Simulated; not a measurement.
# ScSi4O: from a guess to a relaxed structure, part 2 of 2

Aim: relax a trial structure of ScSi4O and see where it ends.

DFT PBE, scalar-relativistic, plane waves, PAW. The steps go on from the part before.

### Step 5. Spin check on a coarse mesh

Contents of input.yaml:

```yaml
crystal:
  lattice:
    - [0.0, 3.5042937902, 3.5042937902]
    - [3.5042937902, 0.0, 3.5042937902]
    - [3.5042937902, 3.5042937902, 0.0]
  atoms:
    - { symbol: Sc, position: [0.25, 0.25, 0.25] }
    - { symbol: Si, position: [0.6264758551, 0.6264758551, 0.1205724346] }
    - { symbol: Si, position: [0.6264758551, 0.1205724346, 0.6264758551] }
    - { symbol: Si, position: [0.1205724346, 0.6264758551, 0.6264758551] }
    - { symbol: Si, position: [0.6264758551, 0.6264758551, 0.6264758551] }
    - { symbol: O, position: [0.0, 0.0, 0.0], spin: 1.0 }
basis:
  ecutwfc: 420
kpoints:
  mp_grid: { grid: [4, 4, 4] }
hamiltonian:
  xc: pbe
scf:
  occupations: { method: gaussian, width: 0.1 }
  lower_state_search: "off"
output:
  forces: true
  stress: true
  eigenvalues: true
  populations: true
magnetization:
  spin_polarized: true
```

Started as:

```bash
> dft run input.yaml --threads 1 --pin off --max-ram 2560MiB --backend cpu --events-out ev --progress --plain --runs-dir out
```

The log of the run, cut to the lines that bear on the results:

```text
[...]
SCF converged after 20 iterations
Magnetization: 0.0000 μB (16.5000 up, 16.5000 down)
Absolute magnetization: 0.0000 μB (∫|ρ↑−ρ↓|, with the PAW one-centre terms)
Spin contamination: 0.0000 ħ² per cell (⟨S²⟩ above its minimum at these occupations)
Per-site moments (μB) at R_I (Å): [(-1.9737934341875697e-6, 1.1998713981359992), (6.487228575774347e-7, 1.010069615812664), (6.487228576128592e-7, 1.010069615812664), (6.48722857625097e-7, 1.010069615812664), (6.48722857561151e-7, 1.010069615812664), (1.2734157720678653e-6, 1.1972984926492032)]
Free energy (F): -5244.571646 eV
[...]
E sigma→0 (E₀):  -5244.567142 eV
Entropy (-TS):   -0.009007 eV (-1.501 meV/atom)
Fermi energy:    10.269287 eV
[...]
--- Forces (eV/Å), atoms counted from 1 ---
  atom   1  Sc     0.00000000    -0.00000000    -0.00000000
  atom   2  Si    -0.01709593    -0.01709593     0.01709593
  atom   3  Si    -0.01709593     0.01709593    -0.01709593
  atom   4  Si     0.01709593    -0.01709593    -0.01709593
  atom   5  Si     0.01709593     0.01709593     0.01709593
  atom   6  O     -0.00000000     0.00000000     0.00000000
[...]
--- Stress (GPa, compression-positive) ---
        0.098498       0.000000      -0.000000
       -0.000000       0.098498       0.000000
       -0.000000       0.000000       0.098498
  P = ⅓ Tr σ = 0.0985 GPa (0.985 kbar)
--- Band table (eV; the first three rows and the last of 16) ---
[... band rows left out ...]
[...]
--- Löwdin populations: 6 sites ---
  site symbol       q [e]    m [muB]
     0     Sc     10.2997    -0.0000
     1     Si      3.8602     0.0000
     2     Si      3.8602     0.0000
     3     Si      3.8602     0.0000
     4     Si      3.8602     0.0000
     5      O      6.7537     0.0000
  spilling = 0.015322 (of n_electrons = 33.000000)
```

Run time: 16 s. Hardware: 1 thread of Intel Xeon at 2.50GHz (Skylake/Cascade Lake), shared host; peak memory 0.36 GiB.

By site:

```
atom  Löwdin electrons
 Sc1             10.30
 Si2              3.86
 Si3              3.86
 Si4              3.86
 Si5              3.86
  O6              6.75
```

The Löwdin counts miss 0.51 of the 33 electrons, which the atomic orbitals do not span, so they are no charges.

The same cell is solved with trial moments on O. The largest site moment that stays is 0.00 μB and the cell's total 0.00 μB. The workflow keeps spin only above 0.25 μB on a site, so the next run goes without spin.

### Step 6. Full relaxation

The end of the coarse run is made exact in the group found at a tolerance of 0.06 Å and reduced to its primitive cell.

Edit input.yaml of step 5 so:

```diff
@@ -11,3 +11,3 @@
     - { symbol: Si, position: [0.6264758551, 0.6264758551, 0.6264758551] }
-    - { symbol: O, position: [0.0, 0.0, 0.0], spin: 1.0 }
+    - { symbol: O, position: [0.0, 0.0, 0.0] }
 basis:
@@ -15,3 +15,3 @@
 kpoints:
-  mp_grid: { grid: [4, 4, 4] }
+  mp_grid: { grid: [10, 10, 10] }
 hamiltonian:
@@ -20,3 +20,2 @@
   occupations: { method: gaussian, width: 0.1 }
-  lower_state_search: "off"
 output:
@@ -25,4 +24,10 @@
   eigenvalues: true
-  populations: true
-magnetization:
-  spin_polarized: true
+  write_density: true
+  write_potential: true
+  elf: true
+  volumetric_format: npy
+relax:
+  adjacent_minimum: "off"
+  f_tol: 0.01
+  max_steps: 80
+  cell: { stress_tol: 0.05 }
```

Started as:

```bash
> dft run input.yaml --threads 1 --pin off --max-ram 2560MiB --backend cpu --events-out ev --progress --plain --runs-dir out
```

The log of the run, cut to the lines that bear on the results:

```text
Warning: RAYON_NUM_THREADS=1 ignored (pool sized by the plan → 1); use --threads N
[...]
[... 5 set-up lines as earlier in the session ...]
[...]
Crystal: 6 atoms, lattice volume = 86.066 Å³
Basis set: ecut = 420 eV, 1687 PW (Γ), exchange–correlation on 72×72×72 points (8 copies of the dense FFT grid, shifted against one another)
Bands: 23, of which v1, the nominal top of the filled ones, is band 17 counted from 1 (16 counted from 0)
[... 2 set-up lines as earlier in the session ...]
k-points: 47 of 1000 (time reversal used)
[...]
--- Band table (eV; the first three rows and the last of 47) ---
[... band rows left out ...]
[...]
--- Relaxed structure (3 steps of the walk, 3 accepted, 1 SCFs on fresh bases) ---
  F+E_penalty+E_count = -5244.47948401 eV   max|allowed force component| = 1.487e-4 eV/Å   (the final SCF, on the basis selected at the relaxed cell)
  cell:  # Å, volume = 86.2980 Å³
    - [-7.006136545231436e-35, 3.5074396892220503, 3.5074396892220503]
    - [3.5074396892220503, 2.961684994120561e-34, 3.5074396892220503]
    - [3.5074396892220503, 3.5074396892220503, 3.0890692949429513e-34]
  atoms:
    - { symbol: Sc, position: [0.25, 0.25, 0.25] }
    - { symbol: Si, position: [0.626301309477608, 0.626301309477608, 0.12109607156717639] }
    - { symbol: Si, position: [0.626301309477608, 0.12109607156717639, 0.626301309477608] }
    - { symbol: Si, position: [0.12109607156717639, 0.626301309477608, 0.626301309477608] }
    - { symbol: Si, position: [0.626301309477608, 0.626301309477608, 0.626301309477608] }
    - { symbol: O, position: [3.237634834559712e-17, 3.238666142851191e-17, 3.2396974511426735e-17] }
```

Wall time 83 s (1 thread of Intel Xeon at 2.50GHz (Skylake/Cascade Lake), shared host); peak memory 0.42 GiB.

Relaxation path:

```
step  energy from step 1 (eV/cell)  largest force component (eV/Å)  pressure (GPa)  volume (Å³)
   1                        0.0000                          0.0400            0.33        86.07
   2                       -0.0003                          0.0173            0.05        86.26
   3                       -0.0003                          0.0001            0.00        86.30
   4                       -0.0005                          0.0001            0.01        86.30
```

Step 1 is the start. Step 4 repeats the geometry before it on a plane-wave basis chosen anew for that cell, so its energy need not be comparable with the rows above.

Lengths and angles in the start's conventional setting:

|  | before | after | change |
| --- | --- | --- | --- |
| a (Å) | 7.009 | 7.015 | +0.1 % |
| b (Å) | 7.009 | 7.015 | +0.1 % |
| c (Å) | 7.009 | 7.015 | +0.1 % |
| volume (Å³/atom) | 14.34 | 14.38 | +0.3 % |
| shortest distance (Å) | 2.449 | 2.454 | +0.2 % |
| space group (0.01 Å) | F-43m | F-43m | same |

Forces and stress were held to the start's 24 operations: a distortion of lower symmetry was not tested.

The maps below are laid out on this run's own conventional cell (a, b, c = 7.015, 7.015, 7.015 Å).

Density in a lattice plane of the grid's cell (edges 7.01 and 7.01 Å, at 0.126 of the third edge), which holds Si.

Ten even steps from '0' (0.09 e/Å³) to '9' (0.89 e/Å³):
```
321000012223343233210012
110000011122331012310001
000001111112331013321000
000014542111232234432110
100026962000122334443322
211124541000001123443223
321111110000000012331013
322111000001110001321013
332221000012321001233234
333332100024542000123333
343233210012321000012223
331012310001110000011122
331013321000000001111112
232234432110000014542111
122334443322100026962000
001123443223211124541000
000012331013321111110000
110001321013322111000001
321001233234332221000012
542000123333333332100024
```
Columns run along the first of these edges and rows up along the second, over one cell in 24 and 20 even steps from the bottom left corner. Atoms in the plane (fractional): Si at (0.37, 0.13), Si at (0.87, 0.63), Si at (0.13, 0.37), Si at (0.63, 0.87).

ELF in the same plane.

Values, 12 rows by 12 columns:
```
0.38 0.29 0.08 0.15 0.45 0.61 0.72 0.29 0.31 0.60 0.18 0.15
0.13 0.08 0.04 0.15 0.11 0.45 0.74 0.31 0.31 0.67 0.35 0.18
0.52 0.15 0.15 0.47 0.15 0.15 0.52 0.60 0.67 0.74 0.67 0.60
0.74 0.45 0.11 0.15 0.04 0.08 0.13 0.17 0.35 0.67 0.31 0.31
0.72 0.61 0.45 0.15 0.08 0.29 0.38 0.15 0.17 0.60 0.31 0.29
0.66 0.72 0.74 0.52 0.13 0.38 0.63 0.38 0.13 0.52 0.74 0.72
0.72 0.29 0.31 0.60 0.18 0.15 0.38 0.29 0.08 0.15 0.45 0.61
0.74 0.31 0.31 0.67 0.35 0.18 0.13 0.08 0.04 0.15 0.11 0.45
0.52 0.60 0.67 0.74 0.67 0.60 0.52 0.15 0.15 0.47 0.15 0.15
0.13 0.17 0.35 0.67 0.31 0.31 0.74 0.45 0.11 0.15 0.04 0.08
0.38 0.15 0.17 0.60 0.31 0.29 0.72 0.61 0.45 0.15 0.08 0.29
0.63 0.38 0.13 0.52 0.74 0.72 0.66 0.72 0.74 0.52 0.13 0.38
```
Columns run along the first of these edges and rows up along the second, over one cell in 12 and 12 even steps from the bottom left corner. Atoms in the plane (fractional): Si at (0.37, 0.13), Si at (0.87, 0.63), Si at (0.13, 0.37), Si at (0.63, 0.87).

Both are smooth fields of the valence electrons: close to the nuclei they are not physical.

Maxima of ELF outside the ion cores: 0.84 beside Si, off the lines to its neighbours, 1.1 Å from Si; 0.83 in the shell around O, 0.6 Å from O; 0.72 on the Si–Si line, 1.0 Å from Si.

### Step 7. Variant: starting moments, spin_polarized true

Contents of input.yaml:

```yaml
crystal:
  lattice:
    - [0.0, 3.5042937902, 3.5042937902]
    - [3.5042937902, 0.0, 3.5042937902]
    - [3.5042937902, 3.5042937902, 0.0]
  atoms:
    - { symbol: Sc, position: [0.25, 0.25, 0.25], spin: 0.2 }
    - { symbol: Si, position: [0.6264758551, 0.6264758551, 0.1205724346], spin: 0.2 }
    - { symbol: Si, position: [0.6264758551, 0.1205724346, 0.6264758551], spin: 0.2 }
    - { symbol: Si, position: [0.1205724346, 0.6264758551, 0.6264758551], spin: 0.2 }
    - { symbol: Si, position: [0.6264758551, 0.6264758551, 0.6264758551], spin: 0.2 }
    - { symbol: O, position: [0.0, 0.0, 0.0], spin: 0.2 }
basis:
  ecutwfc: 420
kpoints:
  mp_grid: { grid: [10, 10, 10] }
hamiltonian:
  xc: pbe
scf:
  occupations: { method: gaussian, width: 0.1 }
output:
  forces: true
  eigenvalues: true
  stress: true
relax:
  adjacent_minimum: "off"
  f_tol: 0.01
  max_steps: 80
  cell: { stress_tol: 0.05 }
magnetization:
  spin_polarized: true
```

Started as:

```bash
> dft run input.yaml --threads 1 --pin off --max-ram 2560MiB --backend cpu --events-out ev --progress --plain --runs-dir out
```

The log of the run, cut to the lines that bear on the results:

```text
Warning: RAYON_NUM_THREADS=1 ignored (pool sized by the plan → 1); use --threads N
[...]
[... 5 set-up lines as earlier in the session ...]
[...]
Crystal: 6 atoms, lattice volume = 86.066 Å³
Basis set: ecut = 420 eV, 1687 PW (Γ), exchange–correlation on 72×72×72 points (8 copies of the dense FFT grid, shifted against one another)
Bands: 24, of which v1, the nominal top of the filled ones, is band 17 counted from 1 (16 counted from 0)
[... 2 set-up lines as earlier in the session ...]
Magnetic group: BNS 216.74 (UNI 1576), of the structure as read, at distance tolerance 4.4e-5 Å
k-points: 47 of 1000 (time reversal used)
[...]
Starting moments: Σ|m| = 1.2 μB on 6 of 6 sites
[...]
WARN: the starting moments were not kept: the SCF closed with an absolute magnetisation of 3.7e-6 μB, where they sum to 1.2 μB in size (6 sites). That is at most 0.1 of that sum. Measured as dr2_m measures the in/out step, that magnetisation stands 1.0e-11 eV from none, at or under the [...]
        0.005800       0.000000       0.000000
        0.000000       0.005800       0.000000
        0.000000       0.000000       0.005800
  P = ⅓ Tr σ = 0.0058 GPa (0.058 kbar)
--- Band table (eV; the first three rows and the last of 94) ---
[... band rows left out ...]
[...]
--- Relaxed structure (3 steps of the walk, 3 accepted, 1 SCFs on fresh bases) ---
  F+E_penalty+E_count = -5244.47948420 eV   max|allowed force component| = 1.248e-4 eV/Å   (the final SCF, on the basis selected at the relaxed cell)
  cell:  # Å, volume = 86.2978 Å³
    - [1.6082267978826693e-34, 3.5074371828366013, 3.5074371828366013]
    - [3.5074371828366013, 6.894675282011844e-34, 3.5074371828366013]
    - [3.5074371828366013, 3.5074371828366013, -5.159064183306786e-34]
  atoms:
    - { symbol: Sc, position: [0.25, 0.25, 0.25] }
    - { symbol: Si, position: [0.6263011960115988, 0.6263011960115988, 0.12109641196520338] }
    - { symbol: Si, position: [0.6263011960115988, 0.12109641196520338, 0.626301196011599] }
    - { symbol: Si, position: [0.12109641196520338, 0.6263011960115988, 0.626301196011599] }
    - { symbol: Si, position: [0.6263011960115988, 0.6263011960115988, 0.6263011960115988] }
    - { symbol: O, position: [3.2394396240698034e-17, 3.2378926616325814e-17, 3.2378926616325814e-17] }
```

It took 3 min on 1 thread of Intel Xeon at 2.50GHz (Skylake/Cascade Lake), shared host; peak memory 0.5 GiB.

| run | ending | energy change | pressure (GPa) | gap (eV) | force (eV/Å) | cycles | time |
| --- | --- | --- | --- | --- | --- | --- | --- |
| step 6 | converged | 0 | 0.0 | 0.00 | 0.00 | - | 83 s |
| variant | converged | 0.0 meV/atom | 0.0 | 0.00 | 0.00 | - | 3 min |

With the changed spin polarisation the energy stays within 0.5 meV/atom: no moment survives, so both runs end on the same non-magnetic state.

### Step 8. Outcome

What follows sums up all 2 parts. Changes of volume or cell count from the first structure of part 1.

| quantity | value |
| --- | --- |
| symmetry at the end (tolerance 0.05 Å) | space group F-43m (No. 216) |
| conventional cell | a = 7.015 Å, b = 7.015 Å, c = 7.015 Å, α = 90.00°, β = 90.00°, γ = 90.00° |
| volume | 14.38 Å³/atom |
| energy over the elements (uncorrected; H, N, O, F and Cl as molecules) | -0.08 eV/atom |
| gap on the mesh | none (metal) |

**Reading.** The space group F-43m (No. 216) is kept, and the volume per atom grows by 2.9 % from the first guess. A negative formation energy is needed for stability but isn't enough; other structures and compounds were not set against it here. No finished test with a distortion of lower symmetry is shown, so the end may be a saddle point. A spin-polarised run here lost its starting moments, which speaks against magnetism, though one start doesn't rule it out. Other magnetic orders were not searched.
